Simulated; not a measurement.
# MoH₄ (quintet): PBE, r2SCAN, PBE0, B3LYP, r2SCANh, BHLYP over vertical spin and charge gaps and displaced geometries, def2-SVP

How well do these functionals follow the top wave-function level for MoH₄ (quintet) over vertical spin and charge gaps and displaced geometries?

Method: def2-SVP, all electrons in the functionals; program: unnamed code, Gaussian basis.

The runs, in order: PBE, r2SCAN, PBE0, B3LYP, r2SCANh, BHLYP, at charge 0, quintet; charge 0, triplet; charge 0, septet; charge 1, quartet; charge 1, sextet; displaced geometry v1; displaced geometry v2 (not every functional at every point).

25 further runs of the same task are left out: 14 that didn't finish, 11 set aside as unsound or not needed.

## Step 1: What is computed

The geometry is a PBE0/def2-TZVP stationary point (not a proven minimum). No spin-orbit coupling is included. Elements past krypton take def2 core potentials.

5 atoms, charge 0, spin multiplicity 5.

Atoms are counted from 1 here; the program's logs count them from 0.

Bond lengths: Mo1–H2 1.847 Å, Mo1–H3 1.847 Å, Mo1–H4 1.847 Å, Mo1–H5 1.847 Å. Angles: H2–Mo1–H3 27.0°, H2–Mo1–H4 153.0°, H2–Mo1–H5 180.0°, H3–Mo1–H4 180.0°, H3–Mo1–H5 153.0°, H4–Mo1–H5 27.0°.

No dispersion term is added. B3LYP takes the VWN-RPA correlation.

The geometry shown and the zero of energy belong to the point charge 0, quintet. The yardstick, UCCSD(T), and other wave-function levels (R restricted, U unrestricted, valence and pair active spaces) come from earlier runs.

## Step 2: PBE, charge 0, quintet

File in.yaml:

```yaml
crystal:
  periodic: [false, false, false]
  atoms:
    - {symbol: Mo, position_ang: [0.000000, 0.000000, 0.000000]}
    - {symbol: H, position_ang: [0.000000, 0.431079, 1.795720]}
    - {symbol: H, position_ang: [0.000000, -0.431079, 1.795720]}
    - {symbol: H, position_ang: [0.000000, 0.431079, -1.795720]}
    - {symbol: H, position_ang: [0.000000, -0.431079, -1.795720]}
basis:
  gaussian: {orbitals: def2-SVP}
magnetization: {spin_polarized: true, initial_magnetization: 4}
hamiltonian: {xc: {name: PBE}}
output: {orbitals: {seedname: orbitals}}
```

Command:

```
> dft run in.yaml --threads 1 --pin off --events-out ev --progress --plain --max-ram 2393MiB
```

Output, shortened:

```text
Functional definition: PBE
  name "PBE"
  cite "Perdew, Burke & Ernzerhof, Phys. Rev. Lett. 77, 3865 (1996) doi:10.1103/PhysRevLett.77.3865"
  parent pbe
[...]
535 factors; their error is unknown
[...]
mean field -1916.85804240 eV, -70.4432337653 hartree, gradient 1.6e-5 eV, S^2 6.012044; 3 other end points of the search recorded, 0 dependent functions left out
reference -1916.85810498 eV, -70.4432360648 hartree; 11, 7 occupied and 40, 44 virtual orbitals, 535 factors
Total energy: -1916.85810498 eV, -70.4432360648 hartree
```

Wall time 7 s (1 thread of Intel Xeon at 2.50GHz, shared host).

From the report: ⟨S²⟩ of the determinant 6.012 (pure quintet: 6.00).

## Step 3: PBE, charge 0, triplet

Changes to in.yaml since step 2:

```diff
@@ -10,3 +10,3 @@
   gaussian: {orbitals: def2-SVP}
-magnetization: {spin_polarized: true, initial_magnetization: 4}
+magnetization: {spin_polarized: true, initial_magnetization: 2}
 hamiltonian: {xc: {name: PBE}}
```

The command is unchanged.

Output, shortened:

```text
Functional definition: PBE
  name "PBE"
  cite "Perdew, Burke & Ernzerhof, Phys. Rev. Lett. 77, 3865 (1996) doi:10.1103/PhysRevLett.77.3865"
  parent pbe
[...]
535 factors; their error is unknown
[...]
mean field -1916.10861815 eV, -70.4156929321 hartree, gradient 6.4e-7 eV, S^2 2.936700; 23 other end points of the search recorded, 0 dependent functions left out
reference -1916.10866934 eV, -70.4156948132 hartree; 10, 8 occupied and 41, 43 virtual orbitals, 535 factors
Total energy: -1916.10866934 eV, -70.4156948132 hartree
```

Run time: 61 s. Hardware: 1 thread of Intel Xeon at 2.50GHz, shared host.

From the report: ⟨S²⟩ of the determinant 2.937 (pure triplet: 2.00). The determinant is far from a pure spin state, so its energy mixes those of several spin states (harmless only where they are near-degenerate, as at dissociation).

From charge 0, quintet: +17.3 kcal/mol.

## Step 4: PBE, charge 0, septet

Changes to in.yaml since step 3:

```diff
@@ -10,3 +10,3 @@
   gaussian: {orbitals: def2-SVP}
-magnetization: {spin_polarized: true, initial_magnetization: 2}
+magnetization: {spin_polarized: true, initial_magnetization: 6}
 hamiltonian: {xc: {name: PBE}}
```

The command is unchanged.

Output, shortened:

```text
Functional definition: PBE
  name "PBE"
  cite "Perdew, Burke & Ernzerhof, Phys. Rev. Lett. 77, 3865 (1996) doi:10.1103/PhysRevLett.77.3865"
  parent pbe
[...]
535 factors; their error is unknown
[...]
mean field -1915.32234469 eV, -70.3867979154 hartree, gradient 1.1e-5 eV, S^2 12.004090; 0 other end points of the search recorded, 0 dependent functions left out
reference -1915.32239888 eV, -70.3867999065 hartree; 12, 6 occupied and 39, 45 virtual orbitals, 535 factors
Total energy: -1915.32239888 eV, -70.3867999065 hartree
```

It took 3.3 s on 1 thread of Intel Xeon at 2.50GHz, shared host.

From the report: ⟨S²⟩ of the determinant 12.004 (pure septet: 12.00).

From charge 0, quintet: +35.4 kcal/mol.

## Step 5: PBE, charge 1, quartet

Changes to in.yaml since step 4:

```diff
@@ -10,3 +10,4 @@
   gaussian: {orbitals: def2-SVP}
-magnetization: {spin_polarized: true, initial_magnetization: 6}
+total_charge: 1
+magnetization: {spin_polarized: true, initial_magnetization: 3}
 hamiltonian: {xc: {name: PBE}}
```

The command is unchanged.

Output, shortened:

```text
Functional definition: PBE
  name "PBE"
  cite "Perdew, Burke & Ernzerhof, Phys. Rev. Lett. 77, 3865 (1996) doi:10.1103/PhysRevLett.77.3865"
  parent pbe
[...]
535 factors; their error is unknown
[...]
mean field -1909.37310518 eV, -70.1681673956 hartree, gradient 3.0e-6 eV, S^2 3.756867; 19 other end points of the search recorded, 0 dependent functions left out
reference -1909.37313534 eV, -70.1681685040 hartree; 10, 7 occupied and 41, 44 virtual orbitals, 535 factors
Total energy: -1909.37313534 eV, -70.1681685040 hartree
```

It took 31 s on 1 thread of Intel Xeon at 2.50GHz, shared host.

From the report: ⟨S²⟩ of the determinant 3.757 (pure quartet: 3.75).

From charge 0, quintet: +172.6 kcal/mol.

## Step 6: PBE, charge 1, sextet

Changes to in.yaml since step 5:

```diff
@@ -11,3 +11,3 @@
 total_charge: 1
-magnetization: {spin_polarized: true, initial_magnetization: 3}
+magnetization: {spin_polarized: true, initial_magnetization: 5}
 hamiltonian: {xc: {name: PBE}}
```

Same command.

Output, shortened:

```text
Functional definition: PBE
  name "PBE"
  cite "Perdew, Burke & Ernzerhof, Phys. Rev. Lett. 77, 3865 (1996) doi:10.1103/PhysRevLett.77.3865"
  parent pbe
[...]
535 factors; their error is unknown
[...]
mean field -1909.67183226 eV, -70.1791454136 hartree, gradient 7.3e-6 eV, S^2 8.754030; 0 other end points of the search recorded, 0 dependent functions left out
reference -1909.67188076 eV, -70.1791471960 hartree; 11, 6 occupied and 40, 45 virtual orbitals, 535 factors
Total energy: -1909.67188076 eV, -70.1791471960 hartree
```

It took 3.3 s on 1 thread of Intel Xeon at 2.50GHz, shared host.

From the report: ⟨S²⟩ of the determinant 8.754 (pure sextet: 8.75).

From charge 0, quintet: +165.7 kcal/mol.

## Step 7: PBE, displaced geometry v1

File in.yaml:

```yaml
crystal:
  periodic: [false, false, false]
  atoms:
    - {symbol: Mo, position_ang: [0.001083, -0.000039, 0.001657]}
    - {symbol: H, position_ang: [0.000249, 0.414897, 1.786224]}
    - {symbol: H, position_ang: [0.048213, -0.387951, 1.743611]}
    - {symbol: H, position_ang: [-0.054563, 0.411393, -1.818027]}
    - {symbol: H, position_ang: [-0.096948, -0.434586, -1.869516]}
basis:
  gaussian: {orbitals: def2-SVP}
magnetization: {spin_polarized: true, initial_magnetization: 4}
hamiltonian: {xc: {name: PBE}}
output: {orbitals: {seedname: orbitals}}
```

Same command.

Output, shortened:

```text
Functional definition: PBE
  name "PBE"
  cite "Perdew, Burke & Ernzerhof, Phys. Rev. Lett. 77, 3865 (1996) doi:10.1103/PhysRevLett.77.3865"
  parent pbe
[...]
535 factors; their error is unknown
[...]
mean field -1916.75168570 eV, -70.4393252286 hartree, gradient 1.2e-5 eV, S^2 6.011728; 2 other end points of the search recorded, 0 dependent functions left out
reference -1916.75174783 eV, -70.4393275118 hartree; 11, 7 occupied and 40, 44 virtual orbitals, 535 factors
Total energy: -1916.75174783 eV, -70.4393275118 hartree
```

Wall time 4.4 s (1 thread of Intel Xeon at 2.50GHz, shared host).

From the report: ⟨S²⟩ of the determinant 6.012 (pure quintet: 6.00).

From charge 0, quintet: +2.5 kcal/mol.

## Step 8: PBE, displaced geometry v2

File in.yaml:

```yaml
crystal:
  periodic: [false, false, false]
  atoms:
    - {symbol: Mo, position_ang: [0.003695, 0.001950, 0.000450]}
    - {symbol: H, position_ang: [-0.161179, 0.441403, 1.807764]}
    - {symbol: H, position_ang: [-0.084559, -0.453179, 1.799583]}
    - {symbol: H, position_ang: [-0.001450, 0.353710, -1.773643]}
    - {symbol: H, position_ang: [-0.104509, -0.527581, -1.876526]}
basis:
  gaussian: {orbitals: def2-SVP}
magnetization: {spin_polarized: true, initial_magnetization: 4}
hamiltonian: {xc: {name: PBE}}
output: {orbitals: {seedname: orbitals}}
```

Same command.

Output, shortened:

```text
Functional definition: PBE
  name "PBE"
  cite "Perdew, Burke & Ernzerhof, Phys. Rev. Lett. 77, 3865 (1996) doi:10.1103/PhysRevLett.77.3865"
  parent pbe
[...]
535 factors; their error is unknown
[...]
mean field -1916.80652498 eV, -70.4413405349 hartree, gradient 1.0e-5 eV, S^2 6.013554; 2 other end points of the search recorded, 0 dependent functions left out
reference -1916.80658719 eV, -70.4413428210 hartree; 11, 7 occupied and 40, 44 virtual orbitals, 535 factors
Total energy: -1916.80658719 eV, -70.4413428210 hartree
```

It took 4.3 s on 1 thread of Intel Xeon at 2.50GHz, shared host.

From the report: ⟨S²⟩ of the determinant 6.014 (pure quintet: 6.00).

From charge 0, quintet: +1.2 kcal/mol.

## Step 9: r2SCAN, charge 0, quintet

File in.yaml:

```yaml
crystal:
  periodic: [false, false, false]
  atoms:
    - {symbol: Mo, position_ang: [0.000000, 0.000000, 0.000000]}
    - {symbol: H, position_ang: [0.000000, 0.431079, 1.795720]}
    - {symbol: H, position_ang: [0.000000, -0.431079, 1.795720]}
    - {symbol: H, position_ang: [0.000000, 0.431079, -1.795720]}
    - {symbol: H, position_ang: [0.000000, -0.431079, -1.795720]}
basis:
  gaussian: {orbitals: def2-SVP}
magnetization: {spin_polarized: true, initial_magnetization: 4}
hamiltonian: {xc: {name: r2SCAN}}
output: {forces: true}
```

The command is unchanged.

Output:

```text
Functional definition: r2SCAN
  name "r2SCAN"
  cite "Furness, Kaplan, Ning, Perdew & Sun, J. Phys. Chem. Lett. 11, 8208 (2020) doi:10.1021/acs.jpclett.0c02405"
  cite "Furness, Kaplan, Ning, Perdew & Sun, J. Phys. Chem. Lett. 11, 9248 (2020) doi:10.1021/acs.jpclett.0c03077"
  parent r2scan
  parameter k0 = 0.174
  parameter k1 = 0.065
  parameter a1 = 4.9479
  exchange = r2scan_x(k0 = k0, k1 = k1, a1 = a1)
  correlation = r2scan_c
535 factors; their error is unknown
mean field evaluation 1: about -1913.5846 eV, gradient 2.3e1 eV
mean field evaluation 2: about -1880.1131 eV, gradient 6.3e1 eV
mean field evaluation 4: about -1917.5083 eV, gradient 1.3e0 eV
mean field evaluation 8: about -1917.5142 eV, gradient 6.6e-2 eV
mean field evaluation 16: about -1916.2968 eV, gradient 6.6e0 eV
mean field -1917.51425150 eV, -70.4673490047 hartree, gradient 3.1e-5 eV, S^2 6.019572; 2 other end points of the search recorded, 0 dependent functions left out
the calculation of the forces begins
reference -1917.51427839 eV, -70.4673499929 hartree; 11, 7 occupied and 40, 44 virtual orbitals, 535 factors
Total energy: -1917.51427839 eV, -70.4673499929 hartree
Atom 0 at     0.000000     0.000000     0.000000 Å, force     0.000000    -0.000000    -0.000000 eV/Å
Atom 1 at     0.000000     0.431079     1.795720 Å, force    -0.000000     0.404959    -0.001870 eV/Å
Atom 2 at     0.000000    -0.431079     1.795720 Å, force     0.000000    -0.404959    -0.001870 eV/Å
Atom 3 at     0.000000     0.431079    -1.795720 Å, force    -0.000000     0.404959     0.001870 eV/Å
Atom 4 at     0.000000    -0.431079    -1.795720 Å, force     0.000000    -0.404959     0.001870 eV/Å
Dipole moment:    -0.000000    -0.000000     0.000000 e Å
```

It took 8.5 s on 1 thread of Intel Xeon at 2.50GHz, shared host.

From the report: ⟨S²⟩ of the determinant 6.020 (pure quintet: 6.00).

## Step 10: r2SCAN, charge 0, triplet

Changes to in.yaml since step 9:

```diff
@@ -10,4 +10,3 @@
   gaussian: {orbitals: def2-SVP}
-magnetization: {spin_polarized: true, initial_magnetization: 4}
+magnetization: {spin_polarized: true, initial_magnetization: 2}
 hamiltonian: {xc: {name: r2SCAN}}
-output: {forces: true}
```

The command is unchanged.

Output, shortened:

```text
Functional definition: r2SCAN
  name "r2SCAN"
  cite "Furness, Kaplan, Ning, Perdew & Sun, J. Phys. Chem. Lett. 11, 8208 (2020) doi:10.1021/acs.jpclett.0c02405"
  cite "Furness, Kaplan, Ning, Perdew & Sun, J. Phys. Chem. Lett. 11, 9248 (2020) doi:10.1021/acs.jpclett.0c03077"
  parent r2scan
[...]
535 factors; their error is unknown
[...]
mean field -1916.63353481 eV, -70.4349832634 hartree, gradient 2.0e-6 eV, S^2 2.950226; 8 other end points of the search recorded, 0 dependent functions left out
reference -1916.63356263 eV, -70.4349842857 hartree; 10, 8 occupied and 41, 43 virtual orbitals, 535 factors
Total energy: -1916.63356263 eV, -70.4349842857 hartree
```

It took 63 s on 1 thread of Intel Xeon at 2.50GHz, shared host.

From the report: ⟨S²⟩ of the determinant 2.950 (pure triplet: 2.00). The determinant is far from a pure spin state, so its energy mixes those of several spin states (harmless only where they are near-degenerate, as at dissociation).

From charge 0, quintet: +20.3 kcal/mol.

## Step 11: r2SCAN, charge 0, septet

Changes to in.yaml since step 10:

```diff
@@ -10,3 +10,3 @@
   gaussian: {orbitals: def2-SVP}
-magnetization: {spin_polarized: true, initial_magnetization: 2}
+magnetization: {spin_polarized: true, initial_magnetization: 6}
 hamiltonian: {xc: {name: r2SCAN}}
```

The command is unchanged.

Output, shortened:

```text
Functional definition: r2SCAN
  name "r2SCAN"
  cite "Furness, Kaplan, Ning, Perdew & Sun, J. Phys. Chem. Lett. 11, 8208 (2020) doi:10.1021/acs.jpclett.0c02405"
  cite "Furness, Kaplan, Ning, Perdew & Sun, J. Phys. Chem. Lett. 11, 9248 (2020) doi:10.1021/acs.jpclett.0c03077"
  parent r2scan
[...]
535 factors; their error is unknown
[...]
mean field -1916.37004054 eV, -70.4253000277 hartree, gradient 2.8e-5 eV, S^2 12.007061; 0 other end points of the search recorded, 0 dependent functions left out
reference -1916.37006473 eV, -70.4253009167 hartree; 12, 6 occupied and 39, 45 virtual orbitals, 535 factors
Total energy: -1916.37006473 eV, -70.4253009167 hartree
```

Wall time 6 s (1 thread of Intel Xeon at 2.50GHz, shared host).

From the report: ⟨S²⟩ of the determinant 12.007 (pure septet: 12.00).

From charge 0, quintet: +26.4 kcal/mol.

## Step 12: r2SCAN, charge 1, quartet

Changes to in.yaml since step 11:

```diff
@@ -10,3 +10,4 @@
   gaussian: {orbitals: def2-SVP}
-magnetization: {spin_polarized: true, initial_magnetization: 6}
+total_charge: 1
+magnetization: {spin_polarized: true, initial_magnetization: 3}
 hamiltonian: {xc: {name: r2SCAN}}
```

The command is unchanged.

Output, shortened:

```text
Functional definition: r2SCAN
  name "r2SCAN"
  cite "Furness, Kaplan, Ning, Perdew & Sun, J. Phys. Chem. Lett. 11, 8208 (2020) doi:10.1021/acs.jpclett.0c02405"
  cite "Furness, Kaplan, Ning, Perdew & Sun, J. Phys. Chem. Lett. 11, 9248 (2020) doi:10.1021/acs.jpclett.0c03077"
  parent r2scan
[...]
535 factors; their error is unknown
[...]
mean field -1909.99292380 eV, -70.1909453100 hartree, gradient 9.3e-6 eV, S^2 3.792205; 22 other end points of the search recorded, 0 dependent functions left out
reference -1909.99293290 eV, -70.1909456444 hartree; 10, 7 occupied and 41, 44 virtual orbitals, 535 factors
Total energy: -1909.99293290 eV, -70.1909456444 hartree
```

Run time: 59 s. Hardware: 1 thread of Intel Xeon at 2.50GHz, shared host.

From the report: ⟨S²⟩ of the determinant 3.792 (pure quartet: 3.75).

From charge 0, quintet: +173.4 kcal/mol.

## Step 13: r2SCAN, charge 1, sextet

Changes to in.yaml since step 12:

```diff
@@ -11,3 +11,3 @@
 total_charge: 1
-magnetization: {spin_polarized: true, initial_magnetization: 3}
+magnetization: {spin_polarized: true, initial_magnetization: 5}
 hamiltonian: {xc: {name: r2SCAN}}
```

Same command.

Output, shortened:

```text
Functional definition: r2SCAN
  name "r2SCAN"
  cite "Furness, Kaplan, Ning, Perdew & Sun, J. Phys. Chem. Lett. 11, 8208 (2020) doi:10.1021/acs.jpclett.0c02405"
  cite "Furness, Kaplan, Ning, Perdew & Sun, J. Phys. Chem. Lett. 11, 9248 (2020) doi:10.1021/acs.jpclett.0c03077"
  parent r2scan
[...]
535 factors; their error is unknown
[...]
mean field -1910.64186204 eV, -70.2147933505 hartree, gradient 2.1e-5 eV, S^2 8.756728; 0 other end points of the search recorded, 0 dependent functions left out
reference -1910.64187559 eV, -70.2147938482 hartree; 11, 6 occupied and 40, 45 virtual orbitals, 535 factors
Total energy: -1910.64187559 eV, -70.2147938482 hartree
```

Wall time 4.5 s (1 thread of Intel Xeon at 2.50GHz, shared host).

From the report: ⟨S²⟩ of the determinant 8.757 (pure sextet: 8.75).

From charge 0, quintet: +158.5 kcal/mol.

## Step 14: r2SCAN, displaced geometry v1

File in.yaml:

```yaml
crystal:
  periodic: [false, false, false]
  atoms:
    - {symbol: Mo, position_ang: [0.001083, -0.000039, 0.001657]}
    - {symbol: H, position_ang: [0.000249, 0.414897, 1.786224]}
    - {symbol: H, position_ang: [0.048213, -0.387951, 1.743611]}
    - {symbol: H, position_ang: [-0.054563, 0.411393, -1.818027]}
    - {symbol: H, position_ang: [-0.096948, -0.434586, -1.869516]}
basis:
  gaussian: {orbitals: def2-SVP}
magnetization: {spin_polarized: true, initial_magnetization: 4}
hamiltonian: {xc: {name: r2SCAN}}
output: {forces: true}
```

Same command.

Output:

```text
Functional definition: r2SCAN
  name "r2SCAN"
  cite "Furness, Kaplan, Ning, Perdew & Sun, J. Phys. Chem. Lett. 11, 8208 (2020) doi:10.1021/acs.jpclett.0c02405"
  cite "Furness, Kaplan, Ning, Perdew & Sun, J. Phys. Chem. Lett. 11, 9248 (2020) doi:10.1021/acs.jpclett.0c03077"
  parent r2scan
  parameter k0 = 0.174
  parameter k1 = 0.065
  parameter a1 = 4.9479
  exchange = r2scan_x(k0 = k0, k1 = k1, a1 = a1)
  correlation = r2scan_c
535 factors; their error is unknown
mean field evaluation 1: about -1913.4178 eV, gradient 2.3e1 eV
mean field evaluation 2: about -1878.9872 eV, gradient 6.4e1 eV
mean field evaluation 4: about -1917.3996 eV, gradient 1.9e0 eV
mean field evaluation 8: about -1917.4276 eV, gradient 1.2e-1 eV
mean field evaluation 16: about -1917.4184 eV, gradient 8.8e-4 eV
mean field evaluation 32: about -1917.2987 eV, gradient 1.8e0 eV
mean field -1917.41844549 eV, -70.4638281989 hartree, gradient 2.3e-5 eV, S^2 6.019475; 4 other end points of the search recorded, 0 dependent functions left out
the calculation of the forces begins
reference -1917.41847238 eV, -70.4638291872 hartree; 11, 7 occupied and 40, 44 virtual orbitals, 535 factors
Total energy: -1917.41847238 eV, -70.4638291872 hartree
Atom 0 at     0.001083    -0.000039     0.001657 Å, force    -0.088156    -0.001328    -0.873918 eV/Å
Atom 1 at     0.000249     0.414897     1.786224 Å, force    -0.057569     1.656966     0.089762 eV/Å
Atom 2 at     0.048213    -0.387951     1.743611 Å, force     0.098589    -1.760417     0.399957 eV/Å
Atom 3 at    -0.054563     0.411393    -1.818027 Å, force     0.010194     0.486732     0.005029 eV/Å
Atom 4 at    -0.096948    -0.434586    -1.869516 Å, force     0.036943    -0.381954     0.379169 eV/Å
Dipole moment:     0.000397    -0.000708    -0.008766 e Å
```

It took 11 s on 1 thread of Intel Xeon at 2.50GHz, shared host.

From the report: ⟨S²⟩ of the determinant 6.019 (pure quintet: 6.00).

From charge 0, quintet: +2.2 kcal/mol.

## Step 15: r2SCAN, displaced geometry v2

File in.yaml:

```yaml
crystal:
  periodic: [false, false, false]
  atoms:
    - {symbol: Mo, position_ang: [0.003695, 0.001950, 0.000450]}
    - {symbol: H, position_ang: [-0.161179, 0.441403, 1.807764]}
    - {symbol: H, position_ang: [-0.084559, -0.453179, 1.799583]}
    - {symbol: H, position_ang: [-0.001450, 0.353710, -1.773643]}
    - {symbol: H, position_ang: [-0.104509, -0.527581, -1.876526]}
basis:
  gaussian: {orbitals: def2-SVP}
magnetization: {spin_polarized: true, initial_magnetization: 4}
hamiltonian: {xc: {name: r2SCAN}}
output: {forces: true}
```

Launched as before.

Output:

```text
Functional definition: r2SCAN
  name "r2SCAN"
  cite "Furness, Kaplan, Ning, Perdew & Sun, J. Phys. Chem. Lett. 11, 8208 (2020) doi:10.1021/acs.jpclett.0c02405"
  cite "Furness, Kaplan, Ning, Perdew & Sun, J. Phys. Chem. Lett. 11, 9248 (2020) doi:10.1021/acs.jpclett.0c03077"
  parent r2scan
  parameter k0 = 0.174
  parameter k1 = 0.065
  parameter a1 = 4.9479
  exchange = r2scan_x(k0 = k0, k1 = k1, a1 = a1)
  correlation = r2scan_c
535 factors; their error is unknown
mean field evaluation 1: about -1913.4983 eV, gradient 2.3e1 eV
mean field evaluation 2: about -1879.0766 eV, gradient 6.4e1 eV
mean field evaluation 4: about -1917.4401 eV, gradient 1.4e0 eV
mean field evaluation 8: about -1917.4560 eV, gradient 1.0e-1 eV
mean field evaluation 16: about -1917.4466 eV, gradient 2.0e-4 eV
mean field evaluation 32: about -1916.5425 eV, gradient 4.8e0 eV
mean field -1917.44657389 eV, -70.4648618985 hartree, gradient 3.2e-5 eV, S^2 6.021967; 4 other end points of the search recorded, 0 dependent functions left out
the calculation of the forces begins
reference -1917.44660035 eV, -70.4648628707 hartree; 11, 7 occupied and 40, 44 virtual orbitals, 535 factors
Total energy: -1917.44660035 eV, -70.4648628707 hartree
Atom 0 at     0.003695     0.001950     0.000450 Å, force    -0.243238    -0.676394     0.071040 eV/Å
Atom 1 at    -0.161179     0.441403     1.807764 Å, force     0.083478     0.022143    -0.094522 eV/Å
Atom 2 at    -0.084559    -0.453179     1.799583 Å, force     0.027957     0.169124    -0.204558 eV/Å
Atom 3 at    -0.001450     0.353710    -1.773643 Å, force    -0.017345     0.096549    -0.552757 eV/Å
Atom 4 at    -0.104509    -0.527581    -1.876526 Å, force     0.149148     0.388579     0.780797 eV/Å
Dipole moment:     0.005961     0.004599    -0.022191 e Å
```

Run time: 9 s. Hardware: 1 thread of Intel Xeon at 2.50GHz, shared host.

From the report: ⟨S²⟩ of the determinant 6.022 (pure quintet: 6.00).

From charge 0, quintet: +1.6 kcal/mol.

(Continued in part 2 of 3.)
